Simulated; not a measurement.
**CdH2O2: turned molecular ions**

This session takes CdH2O2 and sets out to relax the crystal and see how much the orientation of its molecular ions matters.

Computed with an electronic-structure code (DFT PBE+D3(BJ), scalar-relativistic, plane waves, PAW, unless a step's input says otherwise).

3 further runs of the same task are left out: 3 set aside as unsound or not needed.

**1. Starting point**

Symmetry: P-3m1, No. 164, trigonal system. Conventional cell: a = 3.516 Å, b = 3.516 Å, c = 4.643 Å, α = 90.00°, β = 90.00°, γ = 120.00°. Cd (site symmetry -3m) is surrounded by 6 O at 2.32 Å. H (site symmetry 3m) is surrounded by 1 O at 0.97 Å. Around O (site symmetry 3m) lie 1 H at 0.97 Å.

Coordinates:

```cif
data_structure
_symmetry_space_group_name_H-M 'P-3m1'
_symmetry_Int_Tables_number 164
_cell_length_a 3.5155
_cell_length_b 3.5155
_cell_length_c 4.6430
_cell_angle_alpha 90.000
_cell_angle_beta 90.000
_cell_angle_gamma 120.000
_cell_volume 49.69
loop_
_atom_site_label
_atom_site_type_symbol
_atom_site_symmetry_multiplicity
_atom_site_Wyckoff_symbol
_atom_site_fract_x
_atom_site_fract_y
_atom_site_fract_z
_atom_site_occupancy
Cd1 Cd 1 a 0.00000 0.00000 0.00000 1
H1 H 2 d 0.66667 0.33333 0.55096 1
O1 O 2 d 0.66667 0.33333 0.75937 1
```

The structure comes from the Materials Project (structure only).

**2. Quick check of gap, pressure and forces**

input.yaml reads:

```yaml
crystal:
  lattice:
    - [3.5155259648, 0.0, 0.0]
    - [-1.7577629824, 3.0445347931, 0.0]
    - [0.0, 0.0, 4.64297929]
  atoms:
    - { symbol: Cd, position: [0.0, 0.0, 0.0] }
    - { symbol: H, position: [0.66666667, 0.33333333, 0.55096072] }
    - { symbol: H, position: [0.33333333, 0.66666667, 0.44903928] }
    - { symbol: O, position: [0.66666667, 0.33333333, 0.759372] }
    - { symbol: O, position: [0.33333333, 0.66666667, 0.240628] }
basis:
  ecutwfc: 420
kpoints:
  mp_grid: { grid: [6, 6, 4] }
hamiltonian:
  xc: pbe
  dispersion: d3bj
scf:
  occupations: { method: gaussian, width: 0.1 }
output:
  forces: true
  stress: true
  eigenvalues: true
```

Command:

```console
> dft run input.yaml --threads 2 --pin off --max-ram 5120MiB --backend cpu --events-out ev --progress --plain --runs-dir out
```

What it wrote (excerpt; [...] marks lines left out):

```text
[...]
SCF converged after 6 iterations
Free energy (F): -9421.908662 eV
[...]
E sigma→0 (E₀):  -9421.908662 eV
Fermi energy:    7.005612 eV
[...]
--- Forces (eV/Å), atoms counted from 1 ---
  atom   1  Cd    -0.00000000     0.00000000     0.00000000
  atom   2  H     -0.00000000    -0.00000000    -0.24868954
  atom   3  H      0.00000000     0.00000000     0.24868954
  atom   4  O      0.00000000     0.00000000     0.23284438
  atom   5  O     -0.00000000    -0.00000000    -0.23284438
[...]
--- Stress (GPa, compression-positive) ---
        1.278730      -0.000000       0.000000
       -0.000000       1.278730       0.000000
        0.000000       0.000000       1.482390
  P = ⅓ Tr σ = 1.3466 GPa (13.466 kbar)
--- Band table (eV; the first three rows and the last of 24) ---
  k-point 0: bands = ["-93.5592", "-54.6947", "-54.6430", "-54.6430", "-12.4189", "-11.4182", "-1.4798", "-0.2858", "-0.2858", "0.4393", "0.4393", "1.1485", "1.8761", "5.0790", "5.0790", "5.7816", "5.7816", "7.8812", "12.4168", "16.2468", "19.0822"]
[...]
```

Wall time 0.85 s (2 threads of Arm Neoverse V1, shared host); peak memory 0.3 GiB.

Read-out: pressure 1.3 GPa, largest force 0.25 eV/Å, gap on this mesh 1.76 eV. By this gap the next run takes a mesh of 6×6×6 and a smearing of 0.02 eV.

(Continued in part 2 of 4.)
